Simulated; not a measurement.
# C10H20: one molecule under many settings, part 2 of 2

Gaussian basis; the settings change from run to run. The steps go on from the part before.

**7. PBE-QIDH/6-31G***

This run has charge -1, multiplicity 2.

Contents of in.yaml:

```yaml
crystal:
  periodic: [false, false, false]
  atoms:
    - {symbol: C, position_ang: [-0.403246, -3.515729, -2.599284]}
    - {symbol: C, position_ang: [0.208770, -2.359368, -2.812118]}
    - {symbol: C, position_ang: [1.183569, -1.717619, -1.883900]}
    - {symbol: C, position_ang: [0.723090, -0.346587, -1.398646]}
    - {symbol: C, position_ang: [1.733730, 0.319864, -0.479991]}
    - {symbol: C, position_ang: [1.346541, 1.727297, -0.040763]}
    - {symbol: C, position_ang: [0.019740, 1.832891, 0.702454]}
    - {symbol: C, position_ang: [-0.039229, 1.010839, 1.981071]}
    - {symbol: C, position_ang: [-1.309271, 1.220493, 2.795779]}
    - {symbol: C, position_ang: [-2.574923, 0.752349, 2.095282]}
    - {symbol: H, position_ang: [-0.213998, -4.098056, -1.702245]}
    - {symbol: H, position_ang: [-1.111404, -3.924840, -3.310658]}
    - {symbol: H, position_ang: [-0.013647, -1.806917, -3.724491]}
    - {symbol: H, position_ang: [2.148770, -1.602154, -2.394478]}
    - {symbol: H, position_ang: [1.360925, -2.374075, -1.025268]}
    - {symbol: H, position_ang: [-0.238511, -0.460522, -0.887631]}
    - {symbol: H, position_ang: [0.532556, 0.300847, -2.263879]}
    - {symbol: H, position_ang: [1.893737, -0.314669, 0.399163]}
    - {symbol: H, position_ang: [2.701965, 0.366757, -0.991759]}
    - {symbol: H, position_ang: [2.143410, 2.128022, 0.596591]}
    - {symbol: H, position_ang: [1.309109, 2.375528, -0.924044]}
    - {symbol: H, position_ang: [-0.158606, 2.885825, 0.951419]}
    - {symbol: H, position_ang: [-0.797253, 1.542640, 0.034526]}
    - {symbol: H, position_ang: [0.054559, -0.055479, 1.742917]}
    - {symbol: H, position_ang: [0.830493, 1.260218, 2.600937]}
    - {symbol: H, position_ang: [-1.402581, 2.283018, 3.050239]}
    - {symbol: H, position_ang: [-1.210001, 0.688773, 3.747934]}
    - {symbol: H, position_ang: [-3.448963, 0.863116, 2.741189]}
    - {symbol: H, position_ang: [-2.769173, 1.320772, 1.182955]}
    - {symbol: H, position_ang: [-2.500138, -0.303214, 1.816687]}
basis:
  gaussian: {orbitals: "6-31G*"}
total_charge: -1
magnetization: {spin_polarized: true, initial_magnetization: 1}
hamiltonian: {xc: {name: PBE-QIDH}}
```

Started as:

```bash
$ dft run in.yaml --threads 4 --pin off --events-out ev --progress --plain --max-ram 46080MiB --backend cpu
```

Output, cut to the lines that bear on the results:

```text
Functional definition: PBE-QIDH
  name "PBE-QIDH"
  cite "Brémond, Sancho-García, Pérez-Jiménez & Adamo, J. Chem. Phys. 141, 031101 (2014) doi:10.1063/1.4890314"
  cite "Perdew, Burke & Ernzerhof, Phys. Rev. Lett. 77, 3865 (1996) doi:10.1103/PhysRevLett.77.3865"
[...]
2084 factors; integrals over basis functions are off by at most 7.5e-4 eV
[...]
mean field -10661.01289744 eV, -391.7849976868 hartree, gradient 2.4e-6 eV, S^2 0.757020; 2 other end points of the search recorded, 0 dependent functions left out
10 core orbitals not correlated: weight in the atoms' cores, before any rotation towards them, 1.000 or more for the frozen orbitals, at most 0.000 for the correlated occupied ones
reference -10661.01290885 eV, -391.7849981063 hartree; 31, 30 occupied and 149, 150 virtual orbitals, 2084 factors
second order -40.31597939 eV of doubles, -0.00000000 eV of singles
Total energy: -10674.45156865 eV, -392.2788597447 hartree
```

Run time: 13 s. Hardware: 4 threads of AMD EPYC 7R13, shared host.

⟨S²⟩ 0.757.

**8. PBE/aug-pcseg-2**

Edit in.yaml of step 7 so:

```diff
@@ -34,5 +34,4 @@
 basis:
-  gaussian: {orbitals: "6-31G*"}
-total_charge: -1
-magnetization: {spin_polarized: true, initial_magnetization: 1}
-hamiltonian: {xc: {name: PBE-QIDH}}
+  gaussian: {orbitals: aug-pcseg-2}
+hamiltonian: {xc: {name: PBE}}
+output: {forces: true}
```

Started as:

```bash
$ dft run in.yaml --threads 4 --pin off --events-out ev --progress --plain --max-ram 46080MiB --backend cuda --devices 0, --max-vram 37GiB
```

Output, cut to the lines that bear on the results:

```text
Functional definition: PBE
  name "PBE"
  cite "Perdew, Burke & Ernzerhof, Phys. Rev. Lett. 77, 3865 (1996) doi:10.1103/PhysRevLett.77.3865"
  parent pbe
[...]
3260 factors; their error is unknown
[...]
mean field -10685.17509577 eV, -392.6729420976 hartree, gradient 2.8e-5 eV, S^2 0.000000; 0 other end points of the search recorded, 4 dependent functions left out
[...]
reference -10685.17520966 eV, -392.6729462832 hartree; 40, 40 occupied and 876, 876 virtual orbitals, 3260 factors
Total energy: -10685.17520966 eV, -392.6729462832 hartree
Atom 0 at    -0.403246    -3.515729    -2.599284 Å, force    -0.199048    -0.346360     0.036160 eV/Å
Atom 1 at     0.208770    -2.359368    -2.812118 Å, force     0.191175     0.275965    -0.053027 eV/Å
Atom 2 at     1.183569    -1.717619    -1.883900 Å, force    -0.032480    -0.055646    -0.058922 eV/Å
[...]
Atom 20 at     1.309109     2.375528    -0.924044 Å, force     0.005982     0.138580    -0.177209 eV/Å
Atom 21 at    -0.158606     2.885825     0.951419 Å, force    -0.045235     0.212964     0.045271 eV/Å
Atom 22 at    -0.797253     1.542640     0.034526 Å, force    -0.165950    -0.042264    -0.132099 eV/Å
Atom 23 at     0.054559    -0.055479     1.742917 Å, force     0.022975    -0.212634    -0.031984 eV/Å
Atom 24 at     0.830493     1.260218     2.600937 Å, force     0.179693     0.040327     0.125921 eV/Å
Atom 25 at    -1.402581     2.283018     3.050239 Å, force    -0.016776     0.211117     0.062683 eV/Å
Atom 26 at    -1.210001     0.688773     3.747934 Å, force     0.016179    -0.094595     0.200278 eV/Å
Atom 27 at    -3.448963     0.863116     2.741189 Å, force    -0.181897     0.015422     0.113579 eV/Å
Atom 28 at    -2.769173     1.320772     1.182955 Å, force    -0.055911     0.100879    -0.175773 eV/Å
Atom 29 at    -2.500138    -0.303214     1.816687 Å, force    -0.000993    -0.203303    -0.053730 eV/Å
Dipole moment:     0.054357     0.099484     0.048232 e Å
```

Wall time 11 s (1 × H100 (card shared with other runs) with 4 threads of AMD EPYC 7R13, shared host); peak host memory 2.4 GiB.

Largest force 0.401 eV/Å, dipole 0.59 D.

**9. r2SCAN0/aug-cc-pVDZ**

This run has D3(BJ) with three-body dispersion, relativity set to none.

Edit in.yaml of step 8 so:

```diff
@@ -34,4 +34,4 @@
 basis:
-  gaussian: {orbitals: aug-pcseg-2}
-hamiltonian: {xc: {name: PBE}}
+  gaussian: {orbitals: aug-cc-pVDZ}
+hamiltonian: {xc: {name: r2SCAN0}, dispersion: d3bjatm, pseudopotentials: {relativity: none}}
 output: {forces: true}
```

Same command.

Output, cut to the lines that bear on the results:

```text
Functional definition: r2SCAN0
  name "r2SCAN0"
  cite "Bursch, Neugebauer, Ehlert & Grimme, J. Chem. Phys. 156, 134105 (2022) doi:10.1063/5.0086040"
  cite "Furness, Kaplan, Ning, Perdew & Sun, J. Phys. Chem. Lett. 11, 8208 (2020) doi:10.1021/acs.jpclett.0c02405"
  cite "Furness, Kaplan, Ning, Perdew & Sun, J. Phys. Chem. Lett. 11, 9248 (2020) doi:10.1021/acs.jpclett.0c03077"
  parent r2scan
[...]
3620 factors; their error is unknown
[...]
mean field -10690.08444831 eV, -392.8533574758 hartree, gradient 3.5e-5 eV, S^2 0.000000; 0 other end points of the search recorded, 0 dependent functions left out
[...]
reference -10690.08449860 eV, -392.8533593240 hartree; 40, 40 occupied and 370, 370 virtual orbitals, 3620 factors
Total energy: -10690.33649184 eV, -392.8626199047 hartree
Atom 0 at    -0.403246    -3.515729    -2.599284 Å, force    -0.125333    -0.231619     0.041351 eV/Å
[...]
Atom 20 at     1.309109     2.375528    -0.924044 Å, force    -0.009958     0.025277    -0.046130 eV/Å
Atom 21 at    -0.158606     2.885825     0.951419 Å, force    -0.000895     0.048274     0.018647 eV/Å
Atom 22 at    -0.797253     1.542640     0.034526 Å, force    -0.029641    -0.019293    -0.028958 eV/Å
Atom 23 at     0.054559    -0.055479     1.742917 Å, force    -0.005564    -0.046824    -0.017890 eV/Å
Atom 24 at     0.830493     1.260218     2.600937 Å, force     0.040956     0.022418     0.026588 eV/Å
Atom 25 at    -1.402581     2.283018     3.050239 Å, force    -0.002276     0.055697     0.003581 eV/Å
Atom 26 at    -1.210001     0.688773     3.747934 Å, force     0.007690    -0.035515     0.036146 eV/Å
Atom 27 at    -3.448963     0.863116     2.741189 Å, force    -0.037894     0.009684     0.036837 eV/Å
Atom 28 at    -2.769173     1.320772     1.182955 Å, force    -0.008565     0.041725    -0.048256 eV/Å
Atom 29 at    -2.500138    -0.303214     1.816687 Å, force     0.015547    -0.059257    -0.009692 eV/Å
Dipole moment:     0.051033     0.095464     0.045329 e Å
```

Run time: 3.2 s. Hardware: 1 × H100 (card shared with other runs) with 4 threads of AMD EPYC 7R13, shared host.

Largest force 0.268 eV/Å, dipole 0.56 D.

**10. BLYP/6-31G**

Set apart from the defaults: charge -1, multiplicity 2, a grid of angular degree 23.

Edit in.yaml of step 9 so:

```diff
@@ -34,4 +34,6 @@
 basis:
-  gaussian: {orbitals: aug-cc-pVDZ}
-hamiltonian: {xc: {name: r2SCAN0}, dispersion: d3bjatm, pseudopotentials: {relativity: none}}
+  gaussian: {orbitals: 6-31G, final_grid: {core_spheres: 8, valence_spheres: 7, degree: 23}}
+total_charge: -1
+magnetization: {spin_polarized: true, initial_magnetization: 1}
+hamiltonian: {xc: {name: BLYP}}
 output: {forces: true}
```

Started as:

```bash
$ dft run in.yaml --threads 4 --pin off --events-out ev --progress --plain --max-ram 46080MiB --backend cpu
```

Output, cut to the lines that bear on the results:

```text
Functional definition: BLYP
  name "BLYP"
  cite "Becke, Phys. Rev. A 38, 3098 (1988) doi:10.1103/PhysRevA.38.3098"
  cite "Lee, Yang & Parr, Phys. Rev. B 37, 785 (1988) doi:10.1103/PhysRevB.37.785"
[...]
1910 factors; integrals over basis functions are off by at most 2.4e-4 eV
[...]
mean field -10684.09205158 eV, -392.6331409578 hartree, gradient 2.6e-5 eV, S^2 0.750651; 4 other end points of the search recorded, 0 dependent functions left out
[...]
reference -10684.09254814 eV, -392.6331592060 hartree; 41, 40 occupied and 89, 90 virtual orbitals, 1910 factors
Total energy: -10684.09254814 eV, -392.6331592060 hartree
Atom 0 at    -0.403246    -3.515729    -2.599284 Å, force    -1.766735    -3.454712     0.530268 eV/Å
Atom 1 at     0.208770    -2.359368    -2.812118 Å, force     1.509821     2.926597    -0.625731 eV/Å
[...]
Atom 20 at     1.309109     2.375528    -0.924044 Å, force    -0.003498     0.285418    -0.449070 eV/Å
Atom 21 at    -0.158606     2.885825     0.951419 Å, force    -0.125709     0.594969     0.230080 eV/Å
Atom 22 at    -0.797253     1.542640     0.034526 Å, force    -0.304492    -0.098992    -0.256295 eV/Å
Atom 23 at     0.054559    -0.055479     1.742917 Å, force     0.034796    -0.412770    -0.068809 eV/Å
Atom 24 at     0.830493     1.260218     2.600937 Å, force     0.540871     0.236657     0.370808 eV/Å
Atom 25 at    -1.402581     2.283018     3.050239 Å, force    -0.033295     0.537760     0.126278 eV/Å
Atom 26 at    -1.210001     0.688773     3.747934 Å, force     0.006946    -0.359272     0.578523 eV/Å
Atom 27 at    -3.448963     0.863116     2.741189 Å, force    -0.641002     0.094191     0.528558 eV/Å
Atom 28 at    -2.769173     1.320772     1.182955 Å, force    -0.067050     0.215944    -0.406685 eV/Å
Atom 29 at    -2.500138    -0.303214     1.816687 Å, force     0.041204    -0.393646    -0.161693 eV/Å
Dipole moment:     0.171718     0.925686     0.687502 e Å
```

Wall time 6.5 s (4 threads of AMD EPYC 7R13, shared host).

Largest force 3.916 eV/Å, ⟨S²⟩ 0.751.

**11. All runs side by side**

| level | charge | multiplicity | geometry | functions | energy (eV) | time |
| --- | --- | --- | --- | --- | --- | --- |
| RPBE/def2-SVP | 0 | 1 | relaxed | 240 | -10692.416 | 3.6 s |
| HSE06/cc-pVTZ-DK | 0 | 1 | shaken | 580 | -10685.834 | 3.5 s |
| B2PLYP/aug-cc-pVDZ | -1 | 2 | shaken | 410 | -10675.569 | 39 s |
| B3LYP/cc-pVTZ | 1 | 2 | shaken, point charge | 580 | -10685.206 | 10 s |
| revPBE/x2c-TZVPPall | 0 | 1 | relaxed | 590 | -10701.014 | 3.8 s |
| PBE-QIDH/6-31G* | -1 | 2 | relaxed | 190 | -10674.452 | 13 s |
| PBE/aug-pcseg-2 | 0 | 1 | relaxed | 920 | -10685.175 | 11 s |
| r2SCAN0/aug-cc-pVDZ | 0 | 1 | relaxed | 410 | -10690.336 | 3.2 s |
| BLYP/6-31G | -1 | 2 | relaxed | 130 | -10684.093 | 6.5 s |

**12. Results**

What follows sums up all 2 parts.

| quantity | value |
| --- | --- |
| runs | 9 |
| quickest | r2SCAN0/aug-cc-pVDZ, 3.2 s |
| slowest | B2PLYP/aug-cc-pVDZ, 39 s |
| spread of total energies, same state and geometry | 15.8 eV |
| dipole, same state and geometry | 0.47 to 0.59 D |

What this shows: Run time spans a factor of 12, from r2SCAN0/aug-cc-pVDZ to B2PLYP/aug-cc-pVDZ. The jobs differ in tasks and options as well as level. The totals spread over 16 eV; they can't be compared across methods or bases. At the PBE0-D4/def2-TZVP geometry and in the same state, the sound runs without point charges leave forces up to 0.75 eV/Å (RPBE/def2-SVP), against 4.4 eV/Å where the atoms were moved. At that geometry and state the dipole changes by 25 % between the lowest and highest value.
